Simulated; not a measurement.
**TbAuO3: a trial structure relaxed**

Aim: relax a trial structure of TbAuO3 and see where it ends.

Method: DFT PBE, scalar-relativistic, plane waves, PAW; 4f electrons in the core of a trivalent norm-conserving potential.

### Step 1. Starting point

The structure is cubic, space group Pm-3m (No. 221). The conventional cell has a = 4.308 Å, b = 4.308 Å, c = 4.308 Å, α = 90.00°, β = 90.00°, γ = 90.00°. Tb (site symmetry m-3m) is surrounded by 6 O at 2.15 Å. Around Au (site symmetry m-3m) lie 12 O at 3.05 Å. O (site symmetry 4/mmm) has 2 Tb at 2.15 Å and 4 Au at 3.05 Å in its first shell of neighbours.

Structure file:

```xyz
5
Lattice="4.3085 0.0000 0.0000 0.0000 4.3085 0.0000 0.0000 0.0000 4.3085" Properties=species:S:1:pos:R:3 pbc="T T T"
Tb    2.1542    2.1542    2.1542
Au    0.0000    0.0000    0.0000
O     2.1542    0.0000    2.1542
O     0.0000    2.1542    2.1542
O     2.1542    2.1542    0.0000
```

A structure generator made this guess: species swapped into a database cell of Ca3GeN (Pm-3m, No. 221), with O on the Ca sites, Au on the Ge sites and Tb on the N sites. Lengths come from tabulated atomic sizes and are only a guess.

### Step 2. The guess as it stands, on a coarse mesh

File input.yaml:

```yaml
crystal:
  lattice:
    - [4.30847403, 0.0, 0.0]
    - [0.0, 4.30847403, 0.0]
    - [0.0, 0.0, 4.30847403]
  atoms:
    - { symbol: Tb, position: [0.5, 0.5, 0.5] }
    - { symbol: Au, position: [0.0, 0.0, 0.0] }
    - { symbol: O, position: [0.5, 0.0, 0.5] }
    - { symbol: O, position: [0.0, 0.5, 0.5] }
    - { symbol: O, position: [0.5, 0.5, 0.0] }
basis:
  ecutwfc: 690
kpoints:
  mp_grid: { grid: [4, 4, 4] }
hamiltonian:
  xc: pbe
  pseudopotentials:
    kind: paw
    paw: { Tb: "pseudopotentials/pbe/nc/lanthanide_3plus/Tb.nc.paw" }
scf:
  occupations: { method: gaussian, width: 0.1 }
  lower_state_search: "off"
output:
  forces: true
  stress: true
  eigenvalues: true
```

Run with:

```console
dft run input.yaml --threads 1 --pin off --max-ram 2560MiB --backend cpu --events-out ev --progress --plain --runs-dir out
```

What it wrote, shortened:

```text
[...]
SCF converged after 10 iterations
Free energy (F): -16008.494273 eV
[...]
E sigma→0 (E₀):  -16008.440089 eV
Entropy (-TS):   -0.108369 eV (-21.674 meV/atom)
Fermi energy:    7.197724 eV
[...]
--- Forces (eV/Å), atoms counted from 1 ---
  atom   1  Tb     0.00000000    -0.00000000    -0.00000000
  atom   2  Au    -0.00000000     0.00000000     0.00000000
  atom   3  O      0.00000000    -0.00000000    -0.00000000
  atom   4  O      0.00000000    -0.00000000    -0.00000000
  atom   5  O      0.00000000     0.00000000    -0.00000000
[...]
--- Stress (GPa, compression-positive) ---
        3.035856       0.000000       0.000000
        0.000000       3.035856       0.000000
        0.000000       0.000000       3.035856
  P = ⅓ Tr σ = 3.0359 GPa (30.359 kbar)
--- Band table (eV; the first three rows and the last of 10) ---
[...]
```

It took 3.9 s on 1 thread of Arm Neoverse V1, shared host; peak memory 0.33 GiB.

The probe gives pressure 3.0 GPa, largest force 0.00 eV/Å, gap on this mesh none (metal). The coarse relaxation is skipped.

### Step 3. Spin check on a coarse mesh

Changes to input.yaml since step 2:

```diff
@@ -7,3 +7,3 @@
     - { symbol: Tb, position: [0.5, 0.5, 0.5] }
-    - { symbol: Au, position: [0.0, 0.0, 0.0] }
+    - { symbol: Au, position: [0.0, 0.0, 0.0], spin: 1.0 }
     - { symbol: O, position: [0.5, 0.0, 0.5] }
@@ -27 +27,4 @@
   eigenvalues: true
+  populations: true
+magnetization:
+  spin_polarized: true
```

Run with:

```console
dft run input.yaml --threads 1 --pin off --max-ram 2560MiB --backend cpu --events-out ev --progress --plain --runs-dir out
```

What it wrote, shortened:

```text
[...]
SCF converged after 13 iterations
Magnetization: 2.0312 μB (25.0156 up, 22.9844 down)
Absolute magnetization: 2.2450 μB (∫|ρ↑−ρ↓|, with the PAW one-centre terms)
Spin contamination: 0.0181 ħ² per cell (⟨S²⟩ above its minimum at these occupations)
Per-site moments (μB) at R_I (Å): [(0.03241562801741201, 0.8886227686875), (0.17520274818186618, 1.2567023713113923), (0.5968696109159458, 0.8886227686875), (0.5968696109159457, 0.8886227686875), (0.5968696109159455, 0.8886227686875)]
Free energy (F): -16008.818662 eV
[...]
E sigma→0 (E₀):  -16008.805432 eV
Entropy (-TS):   -0.026460 eV (-5.292 meV/atom)
Fermi energy:    7.490326 eV
[...]
--- Forces (eV/Å), atoms counted from 1 ---
  atom   1  Tb     0.00000000    -0.00000000     0.00000000
  atom   2  Au    -0.00000000     0.00000000     0.00000000
  atom   3  O      0.00000000    -0.00000000     0.00000000
  atom   4  O      0.00000000     0.00000000    -0.00000000
  atom   5  O      0.00000000     0.00000000     0.00000000
[...]
--- Stress (GPa, compression-positive) ---
        3.935440       0.000000       0.000000
        0.000000       3.935440       0.000000
        0.000000       0.000000       3.935440
  P = ⅓ Tr σ = 3.9354 GPa (39.354 kbar)
--- Band table (eV; the first three rows and the last of 20) ---
[...]
--- Löwdin populations: 5 sites ---
  site symbol       q [e]    m [muB]
     0     Tb     10.2390    -0.0834
     1     Au     18.2321     0.1333
     2      O      6.4692     0.6658
     3      O      6.4692     0.6658
     4      O      6.4692     0.6658
  spilling = 0.002526 (of n_electrons = 48.000000)
```

Run time: 11 s. Hardware: 1 thread of Arm Neoverse V1, shared host; peak memory 0.39 GiB.

Site by site:

| atom | moment in the atom's sphere (μB) | Löwdin electrons |
| --- | --- | --- |
| Tb1 | 0.03 | 10.24 |
| Au2 | 0.18 | 18.23 |
| O3 | 0.60 | 6.47 |
| O4 | 0.60 | 6.47 |
| O5 | 0.60 | 6.47 |

The same cell is solved with trial moments on Au. The largest site moment that stays is 0.60 μB and the cell's total 2.03 μB. The workflow keeps spin only above 0.25 μB on a site, so spin is kept from here on.

### Step 4. Full relaxation

File input.yaml:

```yaml
crystal:
  lattice:
    - [4.30847403, 0.0, 0.0]
    - [0.0, 4.30847403, 0.0]
    - [0.0, 0.0, 4.30847403]
  atoms:
    - { symbol: Tb, position: [0.5, 0.5, 0.5] }
    - { symbol: Au, position: [0.0, 0.0, 0.0], spin: 0.19 }
    - { symbol: O, position: [0.5, 0.0, 0.5], spin: 0.66 }
    - { symbol: O, position: [0.0, 0.5, 0.5], spin: 0.66 }
    - { symbol: O, position: [0.5, 0.5, 0.0], spin: 0.66 }
basis:
  ecutwfc: 690
kpoints:
  mp_grid: { grid: [10, 10, 10] }
hamiltonian:
  xc: pbe
  pseudopotentials:
    kind: paw
    paw: { Tb: "pseudopotentials/pbe/nc/lanthanide_3plus/Tb.nc.paw" }
scf:
  occupations: { method: gaussian, width: 0.1 }
output:
  forces: true
  stress: true
  eigenvalues: true
  populations: true
magnetization:
  spin_polarized: true
relax:
  adjacent_minimum: "off"
  f_tol: 0.01
  max_steps: 80
  cell: { stress_tol: 0.05 }
```

Run with:

```console
dft run input.yaml --threads 1 --pin off --max-ram 2560MiB --backend cpu --events-out ev --progress --plain --runs-dir out
```

What it wrote:

```text
Warning: RAYON_NUM_THREADS=1 ignored (pool sized by the plan → 1); use --threads N
Tb: read from a norm-conserving record beside PAW files; such a site has no one-centre terms, and under a hybrid no exact exchange with its core (scaled_semilocal), whatever hamiltonian.pseudopotentials.frozen_core_exchange says
Engine: dft, aarch64-unknown-linux-gnu
Pseudopotentials: kind: paw
Pseudopotential: Tb, nc, valence charge 11, recommended cutoff 680.284656 eV (normal), <dir>
Pseudopotential: Au, paw, valence charge 19, recommended cutoff 420 eV (normal), Au.paw
Pseudopotential: O, paw, valence charge 6, recommended cutoff 420 eV (normal), O.paw
Functional definition: PBE
  parameter kappa = 0.804
  parameter beta = 0.06672455060314922
  exchange = pbe_x(kappa = kappa, mu = beta*pi^2/3)
  correlation = pbe_c(beta = beta)
Crystal: 5 atoms, lattice volume = 79.978 Å³
Basis set: ecut = 690 eV, 3287 PW (Γ), exchange–correlation on 80×80×80 points (8 copies of the dense FFT grid, shifted against one another)
Bands: 31, of which v1, the nominal top of the filled ones, is band 24 counted from 1 (23 counted from 0)
Symmetry: 48 space group operations
Space group: Pm-3m (ITA 221), of the structure as read, at distance tolerance 4.3e-5 Å
Magnetic group: BNS 221.92 (UNI 1594), of the structure as read, at distance tolerance 4.3e-5 Å
k-points: 56 of 1000
Non-local potential: Tb, projectors of the file, l = 0: 2, l = 1: 2, l = 2: 2, l = 3: 1
Non-local potential: Au, projectors of the file, l = 0: 3, l = 1: 2, l = 2: 2, l = 3: 1
Non-local potential: O, projectors of the file, l = 0: 2, l = 1: 2, l = 2: 1
PAW form: soft (Blöchl's): semilocal exchange-correlation on the pseudo side does not see the compensation charge
PAW one-centre angular grid: Au, 590 points (default); XC on 64 Gauss nodes
PAW one-centre angular grid: O, 110 points (default); XC on 64 Gauss nodes
Initial density: superposition of atomic densities (chi_scale 0.1, normalization cell, long waves kept (reshape's long-wave potential 0.07 eV rms))
Starting moments: Σ|m| = 2.17 μB on 4 of 5 sites
Initial wavefunctions: pseudopotential atomic-orbital guess
Functional: x = pbe(κ = 0.804, μ = 0.2195149727645171), c = pbe(β = 0.06672455060314922)
SCF iter   1: F=—  HF=-16011.272172 eV  |F-HF|=—  |Δ(HF+E_count)|=         —  Δρ=9.95e-2 (↑4.16e-2 ↓9.95e-2)  dr2=2.32e1  dr2_m=9.27e-1  M=1.902 μB ∫|m|=2.072 μB  β_m=0.30  ethr=3.10e-3  ⟨swp⟩=5.9  Hψ=13794  notcnv=0
preconditioner: auto → Kerker (q_TF=auto, 2.506 Å⁻¹)  [metal: Δε(μ)=0.007 eV  Ē_g=13.063 eV  σ=0.100 eV  W_gap=0.04  n_scr=18 (ndim 8)  ℏωp=25.6 eV  f_vac=0.000  D(μ)=7.44/eV (n_scr^D=80)]
spin=Collinear: Kerker preconditioning applied to the charge; magnetization (m = ρ↑ − ρ↓) channel mixes plain (no charge-response kernel on spin).
SCF iter   2: F=—  HF=-16009.004130 eV  |F-HF|=—  |Δ(HF+E_count)|=    2.27e0  Δρ=3.24e-2 (↑2.10e-2 ↓3.24e-2)  dr2=1.31e0  dr2_m=1.19e-1  M=2.001 μB ∫|m|=2.105 μB  β_m=0.30  ethr=3.10e-3  ⟨swp⟩=3.0  Hψ=8599  notcnv=0  defer=151
SCF iter   3: F=—  HF=-16008.816495 eV  |F-HF|=—  |Δ(HF+E_count)|=   1.88e-1  Δρ=2.15e-2 (↑1.58e-2 ↓2.15e-2)  dr2=6.62e-1  dr2_m=4.63e-2  M=2.002 μB ∫|m|=2.126 μB  β_m=0.30  ethr=2.73e-3  ⟨swp⟩=1.8  Hψ=4619  notcnv=0  defer=149
SCF iter   4: F=—  HF=-16008.728454 eV  |F-HF|=—  |Δ(HF+E_count)|=   8.80e-2  Δρ=1.00e-2 (↑1.00e-2 ↓9.26e-3)  dr2=3.87e-1  dr2_m=7.60e-3  M=2.007 μB ∫|m|=2.147 μB  β_m=1.00  ethr=1.38e-3  ⟨swp⟩=2.9  Hψ=7450  notcnv=0  defer=146
SCF iter   5: F=—  HF=-16008.688211 eV  |F-HF|=—  |Δ(HF+E_count)|=   4.02e-2  Δρ=7.77e-3 (↑4.94e-3 ↓7.77e-3)  dr2=3.34e-2  dr2_m=1.71e-2  M=2.007 μB ∫|m|=2.191 μB  β_m=0.30  ethr=8.05e-4  ⟨swp⟩=2.2  Hψ=6162  notcnv=0  defer=143
SCF iter   6: F=—  HF=-16008.697160 eV  |F-HF|=—  |Δ(HF+E_count)|=   8.95e-3  Δρ=6.11e-3 (↑3.64e-3 ↓6.11e-3)  dr2=9.56e-3  dr2_m=1.44e-2  M=2.008 μB ∫|m|=2.200 μB  β_m=0.30  ethr=6.97e-5  ⟨swp⟩=2.5  Hψ=5672  notcnv=0  defer=143
SCF iter   7: F=—  HF=-16008.705507 eV  |F-HF|=—  |Δ(HF+E_count)|=   8.35e-3  Δρ=4.16e-3 (↑4.16e-3 ↓2.07e-3)  dr2=3.71e-2  dr2_m=2.10e-3  M=2.006 μB ∫|m|=2.200 μB  β_m=0.30  ethr=1.99e-5  ⟨swp⟩=2.6  Hψ=6199  notcnv=0  defer=143
SCF iter   8: F=—  HF=-16008.702454 eV  |F-HF|=—  |Δ(HF+E_count)|=   3.05e-3  Δρ=2.75e-3 (↑2.75e-3 ↓2.17e-3)  dr2=6.92e-4  dr2_m=4.32e-3  M=2.007 μB ∫|m|=2.209 μB  β_m=0.30  ethr=1.99e-5  ⟨swp⟩=2.2  Hψ=6041  notcnv=0  defer=143
SCF iter   9: F=—  HF=-16008.703709 eV  |F-HF|=—  |Δ(HF+E_count)|=   1.26e-3  Δρ=2.14e-3 (↑2.00e-3 ↓2.14e-3)  dr2=2.13e-4  dr2_m=3.03e-3  M=2.007 μB ∫|m|=2.214 μB  β_m=0.30  ethr=1.44e-6  ⟨swp⟩=3.5  Hψ=7439  notcnv=0  defer=143
SCF iter  10: F=—  HF=-16008.704415 eV  |F-HF|=—  |Δ(HF+E_count)|=   7.06e-4  Δρ=1.78e-3 (↑1.48e-3 ↓1.78e-3)  dr2=1.61e-4  dr2_m=1.94e-3  M=2.007 μB ∫|m|=2.218 μB  β_m=0.30  ethr=4.45e-7  ⟨swp⟩=2.7  Hψ=5347  notcnv=0  defer=143
Mixer restart at iter 10: flushing history
spin-set hold released at iteration 10 (site moments contracting): the magnetisation degrees of freedom join the quasi-Newton model from the next iteration; the mixer history was flushed
SCF iter  11: F=—  HF=-16008.704825 eV  |F-HF|=—  |Δ(HF+E_count)|=   4.10e-4  Δρ=1.39e-3 (↑1.15e-3 ↓1.39e-3)  dr2=1.29e-4  dr2_m=1.17e-3  M=2.007 μB ∫|m|=2.221 μB  β_m=0.65  ethr=3.35e-7  ⟨swp⟩=2.2  Hψ=4245  notcnv=0  defer=143
SCF iter  12: F=—  HF=-16008.705406 eV  |F-HF|=—  |Δ(HF+E_count)|=   5.80e-4  Δρ=2.50e-4 (↑1.10e-4 ↓2.50e-4)  dr2=5.69e-5  dr2_m=1.30e-5  M=2.007 μB ∫|m|=2.231 μB  β_m=0.82  ethr=2.69e-7  ⟨swp⟩=3.0  Hψ=6489  notcnv=0  defer=143
SCF iter  13: F=—  HF=-16008.705331 eV  |F-HF|=—  |Δ(HF+E_count)|=   7.47e-5  Δρ=1.33e-4 (↑7.24e-5 ↓1.33e-4)  dr2=2.49e-5  dr2_m=2.04e-6  M=2.007 μB ∫|m|=2.232 μB  β_m=0.72  ethr=1.19e-7  ⟨swp⟩=2.7  Hψ=5441  notcnv=0  defer=143
SCF iter  14: F=—  HF=-16008.705327 eV  |F-HF|=—  |Δ(HF+E_count)|=   3.30e-6  Δρ=4.85e-5 (↑1.83e-5 ↓4.85e-5)  dr2=5.45e-6  dr2_m=3.63e-7  M=2.007 μB ∫|m|=2.232 μB  β_m=0.70  ethr=5.18e-8  ⟨swp⟩=2.8  Hψ=5147  notcnv=0  defer=143
SCF iter  15: F=—  HF=-16008.705327 eV  |F-HF|=—  |Δ(HF+E_count)|=   5.61e-7  Δρ=2.83e-5 (↑9.50e-6 ↓2.83e-5)  dr2=6.46e-7  dr2_m=1.26e-7  M=2.007 μB ∫|m|=2.232 μB  β_m=0.85  ethr=1.14e-8  ⟨swp⟩=1.9  Hψ=4081  notcnv=0  defer=143
SCF iter  16: F=—  HF=-16008.705327 eV  |F-HF|=—  |Δ(HF+E_count)|=   1.39e-7  Δρ=1.15e-5 (↑5.74e-6 ↓1.15e-5)  dr2=7.64e-8  dr2_m=3.36e-8  M=2.007 μB ∫|m|=2.232 μB  β_m=0.92  ethr=2.08e-10  ⟨swp⟩=10.0  Hψ=17489  notcnv=0
SCF iter  17: F=—  HF=-16008.705327 eV  |F-HF|=—  |Δ(HF+E_count)|=   3.56e-8  Δρ=4.63e-6 (↑1.04e-6 ↓4.63e-6)  dr2=1.11e-8  dr2_m=4.67e-9  M=2.007 μB ∫|m|=2.232 μB  β_m=0.96  ethr=1.59e-10  ⟨swp⟩=4.6  Hψ=10798  notcnv=0
SCF iter  18: F=-16008.705327 eV  HF=-16008.705327 eV  |F-HF|=3.57e-10  |Δ(HF+E_count)|=  6.71e-10  Δρ=4.59e-7 (↑4.59e-7 ↓4.56e-7)  dr2=5.54e-10  dr2_m=2.82e-11  M=2.007 μB ∫|m|=2.232 μB  ethr=2.31e-11  ⟨swp⟩=3.9  Hψ=9243  notcnv=0
SCF 1 converged in 18 iterations: F = -16008.705327 eV  dr2 = 5.54e-10
relax step   1: F+E_penalty+E_count = -16008.70532709 eV  Δ(F+E_penalty+E_count) = +0.000e0 eV  max|allowed force component| = 4.423e-29 eV/Å  Δτ_max = 0.0000 Å  P = +6.004 GPa  Ω = 79.978 Å³  (18 SCF iters, dr2 threshold 1.00e-7 eV, accepted)
[... 21 lines left out ...]
relax step   2: F+E_penalty+E_count = -16008.81992877 eV  Δ(F+E_penalty+E_count) = -1.146e-1 eV  max|allowed force component| = 1.141e-29 eV/Å  Δτ_max = 0.0000 Å  P = +0.564 GPa  Ω = 85.671 Å³  energy of the carried Pulay correction = -2.433e-4 eV  (10 SCF iters, dr2 threshold 5.00e-7 eV, accepted)
[... 11 lines left out ...]
relax step   3: F+E_penalty+E_count = -16008.82113077 eV  Δ(F+E_penalty+E_count) = -1.202e-3 eV  max|allowed force component| = 3.555e-29 eV/Å  Δτ_max = 0.0000 Å  P = +0.057 GPa  Ω = 86.308 Å³  energy of the carried Pulay correction = -2.695e-4 eV  (6 SCF iters, dr2 threshold 5.00e-7 eV, accepted)
[... 11 lines left out ...]
relax step   4: F+E_penalty+E_count = -16008.82114157 eV  Δ(F+E_penalty+E_count) = -1.080e-5 eV  max|allowed force component| = 6.548e-30 eV/Å  Δτ_max = 0.0000 Å  P = +0.002 GPa  Ω = 86.380 Å³  energy of the carried Pulay correction = -2.724e-4 eV  (6 SCF iters, dr2 threshold 8.12e-9 eV, accepted)
[... 15 lines left out ...]
relax step   5: F+E_penalty+E_count = -16008.82171905 eV  Δ(F+E_penalty+E_count) = -5.775e-4 eV  max|allowed force component| = 4.681e-30 eV/Å  Δτ_max = 0.0000 Å  P = +0.021 GPa  Ω = 86.380 Å³  stress off target by 2.10e-2 GPa  SCF on the basis re-selected at this cell (its energy is not comparable with the rows above)  (10 SCF iters)
basis re-selected at this cell: Δ(F+E_penalty+E_count) = -5.775e-4 eV, ΔP = +0.019 GPa vs the last step (what re-selecting the basis moved, of the pressure what is left beyond the Pulay correction that the steps carried, after the strain that the cell walked since its last selection, with what the two solves' SCF thresholds leave and, on support functions, any second-order correction that the steps lacked; it is no measure of the basis error at this ecutwfc). This SCF's stress stands 2.10e-2 GPa from its target on what of the cell is left free (relax.cell.stress_tol is 5.00e-2 GPa) and its largest allowed force component is 4.68e-30 eV/Å (relax.f_tol is 1.00e-2 eV/Å): within both
SCF converged after 10 iterations
Magnetization: 2.0106 μB (25.0053 up, 22.9947 down)
Absolute magnetization: 2.2959 μB (∫|ρ↑−ρ↓|, with the PAW one-centre terms)
Spin contamination: 0.0313 ħ² per cell (⟨S²⟩ above its minimum at these occupations)
Per-site moments (μB) at R_I (Å): [(-0.008056353757131882, 0.911728858785176), (0.14315685683723606, 1.2893793173009402), (0.6146020897103672, 0.911728858785176), (0.6146020897103673, 0.911728858785176), (0.614602089710367, 0.911728858785176)]
Free energy (F): -16008.821719 eV
Harris-Foulkes:  -16008.821719 eV  (|F-HF|=2.36e-11)
Internal energy: -16008.793714 eV  (E = F + TS)
E sigma→0 (E₀):  -16008.807717 eV
Entropy (-TS):   -0.028005 eV (-5.601 meV/atom)
Fermi energy:    6.469254 eV
--- Per-component energies (eV) ---
  E_band       = -560.649945
  E_kinetic    = 1401.422217
  E_local      = -4119.468669  (includes V_loc(G=0)·N_el)
  E_nonlocal   = 257.651660
  E_hartree    = 1557.778604
  E_xc         = -736.319379
  E_vxc        = -745.764471  (∫ρ·V_xc dr)
  E_paw        = -10181.613989  (= ΣΔE_a)
  E_vpaw       = -470.048853  (= ΣTr[D̂ρ^β])
  E_aug_tail   = 0.000878  (compensation charges beyond the density's cutoff)
  E_ewald      = -4188.245035
  E_smearing   = -0.028005  (= −TS)
  E_closure    = 0.000000  (closes the sum)
  Σ components = -16008.821719   (vs F -16008.821719, Δ=0.00e0)
--- Forces (eV/Å), atoms counted from 1 ---
  atom   1  Tb    -0.00000000    -0.00000000    -0.00000000
  atom   2  Au    -0.00000000    -0.00000000     0.00000000
  atom   3  O      0.00000000    -0.00000000    -0.00000000
  atom   4  O     -0.00000000     0.00000000    -0.00000000
  atom   5  O     -0.00000000     0.00000000    -0.00000000
  max |Σ_I F_I| component: 8.55e-30 eV/Å
--- Stress (GPa, compression-positive) ---
        0.021016      -0.000000      -0.000000
       -0.000000       0.021016       0.000000
       -0.000000       0.000000       0.021016
  P = ⅓ Tr σ = 0.0210 GPa (0.210 kbar)
--- Band table (eV; the first three rows and the last of 112) ---
  k-point 0 ↑: bands = ["-96.7529", "-48.2701", "-48.2701", "-48.2701", "-35.5811", "-12.6472", "-12.6472", "-12.6472", "-10.2780", "-10.0814", "-10.0814", "4.5254", "4.5254", "4.5254", "4.6447", "4.6447", "4.7601", "4.7601", "4.7601", "5.0134", "5.0134", "5.0134", "5.9393", "5.9393", "5.9393", "6.1545", "12.9316", "12.9316", "12.9316", "15.9327", "15.9327"]
[... 3 lines left out ...]
--- Relaxed structure (4 steps of the walk, 4 accepted, 1 SCFs on fresh bases) ---
  F+E_penalty+E_count = -16008.82171905 eV   max|allowed force component| = 4.681e-30 eV/Å   (the final SCF, on the basis selected at the relaxed cell)
  cell:  # Å, volume = 86.3804 Å³
    - [4.420503557746308, -8.50619058771029e-34, -6.419766481290786e-34]
    - [-8.50619058771029e-34, 4.420503557746308, 1.2839532962581572e-34]
    - [-6.419766481290786e-34, 1.2839532962581572e-34, 4.420503557746308]
  atoms:
    - { symbol: Tb, position: [0.5, 0.5, 0.5] }
    - { symbol: Au, position: [-1.0616481812704022e-35, -9.312703343516994e-38, -1.117524401361284e-36] }
    - { symbol: O, position: [0.5, -3.259446170616455e-37, 0.5] }
    - { symbol: O, position: [5.5876220080677385e-37, 0.5, 0.5] }
    - { symbol: O, position: [0.5, 0.5, 4.6563516726996743e-38] }
--- Löwdin populations: 5 sites ---
  site symbol       q [e]    m [muB]
     0     Tb     10.1510    -0.1230
     1     Au     18.2688     0.0858
     2      O      6.4861     0.6892
     3      O      6.4861     0.6892
     4      O      6.4861     0.6892
  spilling = 0.002539 (of n_electrons = 48.000000)
```

It took 4 min on 1 thread of Arm Neoverse V1, shared host; peak memory 0.67 GiB.

The steps of the relaxation:

```csv
step,E - E(step 1) (eV/cell),largest force component (eV/Å),pressure (GPa),volume (Å³)
1,0.0000,0.0000,6.00,79.98
2,-0.1146,0.0000,0.56,85.67
3,-0.1158,0.0000,0.06,86.31
4,-0.1158,0.0000,0.00,86.38
5,-0.1164,0.0000,0.02,86.38
```

Step 1 is the start. Step 5 repeats the geometry before it on a plane-wave basis chosen anew for that cell, so its energy need not be comparable with the rows above.

|  | before | after | change |
| --- | --- | --- | --- |
| a (Å) | 4.308 | 4.421 | +2.6 % |
| b (Å) | 4.308 | 4.421 | +2.6 % |
| c (Å) | 4.308 | 4.421 | +2.6 % |
| volume (Å³/atom) | 16.00 | 17.28 | +8.0 % |
| shortest distance (Å) | 2.154 | 2.210 | +2.6 % |
| space group (0.01 Å) | Pm-3m | Pm-3m | same |

The run keeps the 48 symmetry operations of the start, so it could not have lowered the symmetry.

Per atom:

```csv
atom,moment in the atom's sphere (μB),Löwdin electrons
Tb1,-0.01,10.15
Au2,0.14,18.27
O3,0.61,6.49
O4,0.61,6.49
O5,0.61,6.49
```

[end of part 1 of 2]
